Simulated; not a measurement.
# GaF (triplet): wB97M-V, B2PLYP over vertical spin and charge gaps, def2-QZVPP

Aim: run GaF (triplet) with these functionals over vertical spin and charge gaps, and hold them against the top wave-function level at the same points.

Computed with an electronic-structure code, Gaussian basis. Level: def2-QZVPP, all electrons in the functionals, frozen cores in the correlation of double hybrids and RPA.

Plan: wB97M-V, B2PLYP, at charge 0, triplet; charge 0, singlet; charge 0, quintet; charge 1, doublet; charge 1, quartet.

10 further runs of the same task are left out: 10 set aside as unsound or not needed.

### 1 The geometry

The geometry is a PBE0/def2-TZVP stationary point (not a proven minimum). No spin-orbit coupling is included. The filled d shell of Ga may be among the frozen orbitals whatever the setting's name suggests; the logs give the count.

2 atoms, charge 0, spin multiplicity 3.

Atoms are counted from 1 here; the program's logs count them from 0.

Bond lengths: F1–Ga2 1.764 Å.

No dispersion term is added; wB97M-V holds VV10 nonlocal correlation.

The geometry shown and the zero of energy belong to the point charge 0, triplet. The yardstick, RCCSD(T), and other wave-function levels (R restricted, U unrestricted, valence and pair active spaces) come from earlier runs.

### 2 wB97M-V, charge 0, triplet

Contents of in.yaml:

```yaml
crystal:
  periodic: [false, false, false]
  atoms:
    - {symbol: F, position_ang: [0.000000, 0.000000, 0.000000]}
    - {symbol: Ga, position_ang: [0.000000, 0.000000, 1.763700]}
basis:
  gaussian: {orbitals: "def2-QZVPP.json"}
magnetization: {spin_polarized: true, initial_magnetization: 2}
hamiltonian: {xc: {name: wB97M-V}}
output: {orbitals: {seedname: orbitals}}
```

On the command line:

```sh
$ dft run in.yaml --threads 1 --pin off --events-out ev --progress --plain --max-ram 2393MiB
```

Output (excerpt; [...] marks lines left out):

```text
Functional definition: wB97M-V
  name "wB97M-V"
  cite "Mardirossian & Head-Gordon, J. Chem. Phys. 144, 214110 (2016) doi:10.1063/1.4952647"
  cite "Becke, J. Chem. Phys. 107, 8554 (1997) doi:10.1063/1.475007"
  cite "Vydrov & Van Voorhis, J. Chem. Phys. 133, 244103 (2010) doi:10.1063/1.3521275"
  # Of w^i u^j: cxij and so on, Table III.
[...]
  gx(w, u) = 1 - cx + cx01*u + cx10*w
  gss(w, u) = css00 + css04*u^4 + css10*w + css20*w^2 + css43*w^4*u^3
  gos(w, u) = cos00 + cos10*w + (cos20 + cos21*u)*w^2 + (cos60 + cos61*u)*w^6
[...]
      + integral(e_c_pw_mod_opposite_spin*gos(b97_w_opposite, b97_u_opposite)) + vv10(b, c)
758 factors; their error is unknown
108 factors; integrals over basis functions are off by at most 1.3e-4 eV
[...]
mean field -55091.40566348 eV, -2024.5718158368 hartree, gradient 7.1e-5 eV, S^2 2.002978; 0 other end points of the search recorded, 0 dependent functions left out
reference -55091.40570228 eV, -2024.5718172629 hartree; 21, 19 occupied and 125, 127 virtual orbitals, 758 factors
Total energy: -55091.40570228 eV, -2024.5718172629 hartree
```

It took 22 s on 1 thread of Arm Neoverse N1, shared host; peak memory 0.38 GiB.

From the report: ⟨S²⟩ of the determinant 2.003 (pure triplet: 2.00).

### 3 wB97M-V, charge 0, singlet

Edit in.yaml of step 2 so:

```diff
@@ -7,3 +7,2 @@
   gaussian: {orbitals: "def2-QZVPP.json"}
-magnetization: {spin_polarized: true, initial_magnetization: 2}
 hamiltonian: {xc: {name: wB97M-V}}
```

Launched as before.

Output (excerpt; [...] marks lines left out):

```text
Functional definition: wB97M-V
  name "wB97M-V"
  cite "Mardirossian & Head-Gordon, J. Chem. Phys. 144, 214110 (2016) doi:10.1063/1.4952647"
  cite "Becke, J. Chem. Phys. 107, 8554 (1997) doi:10.1063/1.475007"
  cite "Vydrov & Van Voorhis, J. Chem. Phys. 133, 244103 (2010) doi:10.1063/1.3521275"
  # Of w^i u^j: cxij and so on, Table III.
[...]
  gx(w, u) = 1 - cx + cx01*u + cx10*w
  gss(w, u) = css00 + css04*u^4 + css10*w + css20*w^2 + css43*w^4*u^3
  gos(w, u) = cos00 + cos10*w + (cos20 + cos21*u)*w^2 + (cos60 + cos61*u)*w^6
[...]
      + integral(e_c_pw_mod_opposite_spin*gos(b97_w_opposite, b97_u_opposite)) + vv10(b, c)
758 factors; their error is unknown
108 factors; integrals over basis functions are off by at most 1.3e-4 eV
[...]
mean field -55095.48890987 eV, -2024.7218723739 hartree, gradient 5.5e-5 eV, S^2 0.000000; 0 other end points of the search recorded, 0 dependent functions left out
reference -55095.48894679 eV, -2024.7218737307 hartree; 20, 20 occupied and 126, 126 virtual orbitals, 758 factors
Total energy: -55095.48894679 eV, -2024.7218737307 hartree
```

It took 10 s on 1 thread of Arm Neoverse N1, shared host; peak memory 0.27 GiB.

From charge 0, triplet: -394.0 kJ/mol.

### 4 wB97M-V, charge 0, quintet

Edit in.yaml of step 3 so:

```diff
@@ -7,2 +7,3 @@
   gaussian: {orbitals: "def2-QZVPP.json"}
+magnetization: {spin_polarized: true, initial_magnetization: 4}
 hamiltonian: {xc: {name: wB97M-V}}
```

Same command.

Output (excerpt; [...] marks lines left out):

```text
Functional definition: wB97M-V
  name "wB97M-V"
  cite "Mardirossian & Head-Gordon, J. Chem. Phys. 144, 214110 (2016) doi:10.1063/1.4952647"
  cite "Becke, J. Chem. Phys. 107, 8554 (1997) doi:10.1063/1.475007"
  cite "Vydrov & Van Voorhis, J. Chem. Phys. 133, 244103 (2010) doi:10.1063/1.3521275"
  # Of w^i u^j: cxij and so on, Table III.
[...]
  gx(w, u) = 1 - cx + cx01*u + cx10*w
  gss(w, u) = css00 + css04*u^4 + css10*w + css20*w^2 + css43*w^4*u^3
  gos(w, u) = cos00 + cos10*w + (cos20 + cos21*u)*w^2 + (cos60 + cos61*u)*w^6
[...]
      + integral(e_c_pw_mod_opposite_spin*gos(b97_w_opposite, b97_u_opposite)) + vv10(b, c)
758 factors; their error is unknown
108 factors; integrals over basis functions are off by at most 1.3e-4 eV
[...]
mean field -55083.70369096 eV, -2024.2887735673 hartree, gradient 6.0e-5 eV, S^2 6.003070; 1 other end points of the search recorded, 0 dependent functions left out
reference -55083.70372662 eV, -2024.2887748778 hartree; 22, 18 occupied and 124, 128 virtual orbitals, 758 factors
Total energy: -55083.70372662 eV, -2024.2887748778 hartree
```

Wall time 50 s (1 thread of Arm Neoverse N1, shared host); peak memory 0.51 GiB.

From the report: ⟨S²⟩ of the determinant 6.003 (pure quintet: 6.00).

From charge 0, triplet: +743.1 kJ/mol.

### 5 wB97M-V, charge 1, doublet

Edit in.yaml of step 4 so:

```diff
@@ -7,3 +7,4 @@
   gaussian: {orbitals: "def2-QZVPP.json"}
-magnetization: {spin_polarized: true, initial_magnetization: 4}
+total_charge: 1
+magnetization: {spin_polarized: true, initial_magnetization: 1}
 hamiltonian: {xc: {name: wB97M-V}}
```

Launched as before.

Output (excerpt; [...] marks lines left out):

```text
Functional definition: wB97M-V
  name "wB97M-V"
  cite "Mardirossian & Head-Gordon, J. Chem. Phys. 144, 214110 (2016) doi:10.1063/1.4952647"
  cite "Becke, J. Chem. Phys. 107, 8554 (1997) doi:10.1063/1.475007"
  cite "Vydrov & Van Voorhis, J. Chem. Phys. 133, 244103 (2010) doi:10.1063/1.3521275"
  # Of w^i u^j: cxij and so on, Table III.
[...]
  gx(w, u) = 1 - cx + cx01*u + cx10*w
  gss(w, u) = css00 + css04*u^4 + css10*w + css20*w^2 + css43*w^4*u^3
  gos(w, u) = cos00 + cos10*w + (cos20 + cos21*u)*w^2 + (cos60 + cos61*u)*w^6
[...]
      + integral(e_c_pw_mod_opposite_spin*gos(b97_w_opposite, b97_u_opposite)) + vv10(b, c)
758 factors; their error is unknown
108 factors; integrals over basis functions are off by at most 1.3e-4 eV
[...]
mean field -55084.97193055 eV, -2024.3353805127 hartree, gradient 3.3e-5 eV, S^2 0.755675; 0 other end points of the search recorded, 0 dependent functions left out
reference -55084.97196672 eV, -2024.3353818419 hartree; 20, 19 occupied and 126, 127 virtual orbitals, 758 factors
Total energy: -55084.97196672 eV, -2024.3353818419 hartree
```

It took 20 s on 1 thread of Arm Neoverse N1, shared host; peak memory 0.37 GiB.

From the report: ⟨S²⟩ of the determinant 0.756 (pure doublet: 0.75).

From charge 0, triplet: +620.8 kJ/mol.

### 6 wB97M-V, charge 1, quartet

Edit in.yaml of step 5 so:

```diff
@@ -8,3 +8,3 @@
 total_charge: 1
-magnetization: {spin_polarized: true, initial_magnetization: 1}
+magnetization: {spin_polarized: true, initial_magnetization: 3}
 hamiltonian: {xc: {name: wB97M-V}}
```

Same command.

Output (excerpt; [...] marks lines left out):

```text
Functional definition: wB97M-V
  name "wB97M-V"
  cite "Mardirossian & Head-Gordon, J. Chem. Phys. 144, 214110 (2016) doi:10.1063/1.4952647"
  cite "Becke, J. Chem. Phys. 107, 8554 (1997) doi:10.1063/1.475007"
  cite "Vydrov & Van Voorhis, J. Chem. Phys. 133, 244103 (2010) doi:10.1063/1.3521275"
  # Of w^i u^j: cxij and so on, Table III.
[...]
  gx(w, u) = 1 - cx + cx01*u + cx10*w
  gss(w, u) = css00 + css04*u^4 + css10*w + css20*w^2 + css43*w^4*u^3
  gos(w, u) = cos00 + cos10*w + (cos20 + cos21*u)*w^2 + (cos60 + cos61*u)*w^6
[...]
      + integral(e_c_pw_mod_opposite_spin*gos(b97_w_opposite, b97_u_opposite)) + vv10(b, c)
758 factors; their error is unknown
108 factors; integrals over basis functions are off by at most 1.3e-4 eV
[...]
mean field -55077.30910319 eV, -2024.0537768012 hartree, gradient 2.8e-6 eV, S^2 3.752927; 2 other end points of the search recorded, 0 dependent functions left out
reference -55077.30914663 eV, -2024.0537783976 hartree; 21, 18 occupied and 125, 128 virtual orbitals, 758 factors
Total energy: -55077.30914663 eV, -2024.0537783976 hartree
```

Wall time 53 s (1 thread of Arm Neoverse N1, shared host); peak memory 0.5 GiB.

From the report: ⟨S²⟩ of the determinant 3.753 (pure quartet: 3.75).

From charge 0, triplet: +1360.1 kJ/mol.

### 7 B2PLYP, charge 0, triplet

Contents of in.yaml:

```yaml
crystal:
  periodic: [false, false, false]
  atoms:
    - {symbol: F, position_ang: [0.000000, 0.000000, 0.000000]}
    - {symbol: Ga, position_ang: [0.000000, 0.000000, 1.763700]}
basis:
  gaussian: {orbitals: "def2-QZVPP.json"}
magnetization: {spin_polarized: true, initial_magnetization: 2}
hamiltonian: {xc: {name: B2PLYP}}
correlation: {electrons: outside_noble_gas}
```

Same command.

Output (excerpt; [...] marks lines left out):

```text
Functional definition: B2PLYP
  name "B2PLYP"
  cite "Grimme, J. Chem. Phys. 124, 034108 (2006) doi:10.1063/1.2148954"
  cite "Becke, Phys. Rev. A 38, 3098 (1988) doi:10.1103/PhysRevA.38.3098"
  cite "Lee, Yang & Parr, Phys. Rev. B 37, 785 (1988) doi:10.1103/PhysRevB.37.785"
[...]
968 factors; integrals over basis functions are off by at most 8.2e-4 eV
[...]
mean field -55079.82256021 eV, -2024.1461446429 hartree, gradient 1.8e-6 eV, S^2 2.003644; 0 other end points of the search recorded, 0 dependent functions left out
15 core orbitals not correlated, not the lowest: weight in the atoms' cores, before any rotation towards them, 0.966 or more for the frozen orbitals, at most 0.039 for the correlated occupied ones
reference -55079.82267665 eV, -2024.1461489220 hartree; 6, 4 occupied and 125, 127 virtual orbitals, 968 factors
second order -10.25019377 eV of doubles, -0.00000000 eV of singles
Total energy: -55082.59022896 eV, -2024.2478545937 hartree
```

Run time: 13 s. Hardware: 1 thread of Arm Neoverse N1, shared host; peak memory 0.31 GiB.

From the report: ⟨S²⟩ of the determinant 2.004 (pure triplet: 2.00).

### 8 B2PLYP, charge 0, singlet

Edit in.yaml of step 7 so:

```diff
@@ -7,3 +7,2 @@
   gaussian: {orbitals: "def2-QZVPP.json"}
-magnetization: {spin_polarized: true, initial_magnetization: 2}
 hamiltonian: {xc: {name: B2PLYP}}
```

Same command.

Output (excerpt; [...] marks lines left out):

```text
Functional definition: B2PLYP
  name "B2PLYP"
  cite "Grimme, J. Chem. Phys. 124, 034108 (2006) doi:10.1063/1.2148954"
  cite "Becke, Phys. Rev. A 38, 3098 (1988) doi:10.1103/PhysRevA.38.3098"
  cite "Lee, Yang & Parr, Phys. Rev. B 37, 785 (1988) doi:10.1103/PhysRevB.37.785"
[...]
968 factors; integrals over basis functions are off by at most 8.2e-4 eV
[...]
mean field -55083.55917400 eV, -2024.2834626672 hartree, gradient 2.4e-6 eV, S^2 0.000000; 0 other end points of the search recorded, 0 dependent functions left out
15 core orbitals not correlated, not the lowest: weight in the atoms' cores, before any rotation towards them, 0.959 or more for the frozen orbitals, at most 0.033 for the correlated occupied ones
reference -55083.55928293 eV, -2024.2834666703 hartree; 5, 5 occupied and 126, 126 virtual orbitals, 968 factors
second order -11.01994889 eV of doubles, -0.00000000 eV of singles
Total energy: -55086.53466913 eV, -2024.3928100964 hartree
```

It took 8.5 s on 1 thread of Arm Neoverse N1, shared host; peak memory 0.25 GiB.

From charge 0, triplet: -380.6 kJ/mol.

### 9 B2PLYP, charge 0, quintet

Edit in.yaml of step 8 so:

```diff
@@ -7,2 +7,3 @@
   gaussian: {orbitals: "def2-QZVPP.json"}
+magnetization: {spin_polarized: true, initial_magnetization: 4}
 hamiltonian: {xc: {name: B2PLYP}}
```

The command is unchanged.

Output (excerpt; [...] marks lines left out):

```text
Functional definition: B2PLYP
  name "B2PLYP"
  cite "Grimme, J. Chem. Phys. 124, 034108 (2006) doi:10.1063/1.2148954"
  cite "Becke, Phys. Rev. A 38, 3098 (1988) doi:10.1103/PhysRevA.38.3098"
  cite "Lee, Yang & Parr, Phys. Rev. B 37, 785 (1988) doi:10.1103/PhysRevB.37.785"
[...]
968 factors; integrals over basis functions are off by at most 8.2e-4 eV
[...]
mean field -55072.78019892 eV, -2023.8873426392 hartree, gradient 5.2e-6 eV, S^2 6.004173; 2 other end points of the search recorded, 0 dependent functions left out
15 core orbitals not correlated, not the lowest: weight in the atoms' cores, before any rotation towards them, 0.946 or more for the frozen orbitals, at most 0.041 for the correlated occupied ones
reference -55072.78031882 eV, -2023.8873470454 hartree; 7, 3 occupied and 124, 128 virtual orbitals, 968 factors
second order -7.39839387 eV of doubles, -0.00000000 eV of singles
Total energy: -55074.77788517 eV, -2023.9607562546 hartree
```

It took 16 s on 1 thread of Arm Neoverse N1, shared host; peak memory 0.32 GiB.

From the report: ⟨S²⟩ of the determinant 6.004 (pure quintet: 6.00).

From charge 0, triplet: +753.8 kJ/mol.

### 10 B2PLYP, charge 1, doublet

Edit in.yaml of step 9 so:

```diff
@@ -7,3 +7,4 @@
   gaussian: {orbitals: "def2-QZVPP.json"}
-magnetization: {spin_polarized: true, initial_magnetization: 4}
+total_charge: 1
+magnetization: {spin_polarized: true, initial_magnetization: 1}
 hamiltonian: {xc: {name: B2PLYP}}
```

Same command.

Output (excerpt; [...] marks lines left out):

```text
Functional definition: B2PLYP
  name "B2PLYP"
  cite "Grimme, J. Chem. Phys. 124, 034108 (2006) doi:10.1063/1.2148954"
  cite "Becke, Phys. Rev. A 38, 3098 (1988) doi:10.1103/PhysRevA.38.3098"
  cite "Lee, Yang & Parr, Phys. Rev. B 37, 785 (1988) doi:10.1103/PhysRevB.37.785"
[...]
968 factors; integrals over basis functions are off by at most 8.2e-4 eV
[...]
mean field -55073.40445421 eV, -2023.9102835977 hartree, gradient 2.7e-6 eV, S^2 0.758758; 2 other end points of the search recorded, 0 dependent functions left out
15 core orbitals not correlated, not the lowest: weight in the atoms' cores, before any rotation towards them, 0.940 or more for the frozen orbitals, at most 0.056 for the correlated occupied ones
reference -55073.40456369 eV, -2023.9102876214 hartree; 5, 4 occupied and 126, 127 virtual orbitals, 968 factors
second order -10.27898684 eV of doubles, -0.00000000 eV of singles
Total energy: -55076.17989014 eV, -2024.0122789870 hartree
```

Wall time 22 s (1 thread of Arm Neoverse N1, shared host); peak memory 0.44 GiB.

From the report: ⟨S²⟩ of the determinant 0.759 (pure doublet: 0.75).

From charge 0, triplet: +618.5 kJ/mol.

### 11 B2PLYP, charge 1, quartet

Edit in.yaml of step 10 so:

```diff
@@ -8,3 +8,3 @@
 total_charge: 1
-magnetization: {spin_polarized: true, initial_magnetization: 1}
+magnetization: {spin_polarized: true, initial_magnetization: 3}
 hamiltonian: {xc: {name: B2PLYP}}
```

The command is unchanged.

Output (excerpt; [...] marks lines left out):

```text
Functional definition: B2PLYP
  name "B2PLYP"
  cite "Grimme, J. Chem. Phys. 124, 034108 (2006) doi:10.1063/1.2148954"
  cite "Becke, Phys. Rev. A 38, 3098 (1988) doi:10.1103/PhysRevA.38.3098"
  cite "Lee, Yang & Parr, Phys. Rev. B 37, 785 (1988) doi:10.1103/PhysRevB.37.785"
[...]
968 factors; integrals over basis functions are off by at most 8.2e-4 eV
[...]
mean field -55066.51391544 eV, -2023.6570609685 hartree, gradient 2.6e-6 eV, S^2 3.753849; 4 other end points of the search recorded, 0 dependent functions left out
15 core orbitals not correlated, not the lowest: weight in the atoms' cores, before any rotation towards them, 0.965 or more for the frozen orbitals, at most 0.024 for the correlated occupied ones
reference -55066.51404175 eV, -2023.6570656107 hartree; 6, 3 occupied and 125, 128 virtual orbitals, 968 factors
second order -7.17151277 eV of doubles, -0.00000000 eV of singles
Total energy: -55068.45035020 eV, -2023.7282236337 hartree
```

Run time: 24 s. Hardware: 1 thread of Arm Neoverse N1, shared host; peak memory 0.34 GiB.

From the report: ⟨S²⟩ of the determinant 3.754 (pure quartet: 3.75).

From charge 0, triplet: +1364.3 kJ/mol.

### 12 Against the wave-function levels

No level is safe as a reference over these points; RCCSD(T) serves as a yardstick only. It comes from earlier runs at the same points. Energies in kJ/mol, counted from charge 0, triplet; blanks weren't run or aren't comparable.

```csv
level,triplet to singlet,triplet to quintet,ionisation to the doublet cation,ionisation to the quartet cation
RCCSD(T),-359.1,732.3,624.4,1354.7
wB97M-V,-394.0,743.1,620.8,1360.1
B2PLYP,-380.6,753.8,618.5,1364.3
```

Largest miss and mean time a point (RCCSD(T) took 93 s a point; shared hosts):

```csv
level,largest miss (kJ/mol),where,time a point
wB97M-V,-34.8,triplet to singlet,31 s
B2PLYP,+21.5,triplet to quintet,16 s
```

### 13 What came out

```
                                  quantity                              value
              triplet to singlet, RCCSD(T)                      -359.1 kJ/mol
              triplet to quintet, RCCSD(T)                       732.3 kJ/mol
ionisation to the doublet cation, RCCSD(T)                       624.4 kJ/mol
ionisation to the quartet cation, RCCSD(T)                      1354.7 kJ/mol
                     largest miss, wB97M-V  -34.8 kJ/mol (triplet to singlet)
                      largest miss, B2PLYP  +21.5 kJ/mol (triplet to quintet)
```

In words: Of the functionals, B2PLYP keep the smallest largest miss at the points compared (at most 21.5 kJ/mol) and wB97M-V strays most (34.8 kJ/mol, at triplet to singlet). Functionals and the yardstick converge differently with the basis, so part of each miss in def2-QZVPP is the basis. The yardstick itself may be off where one determinant is a poor start.
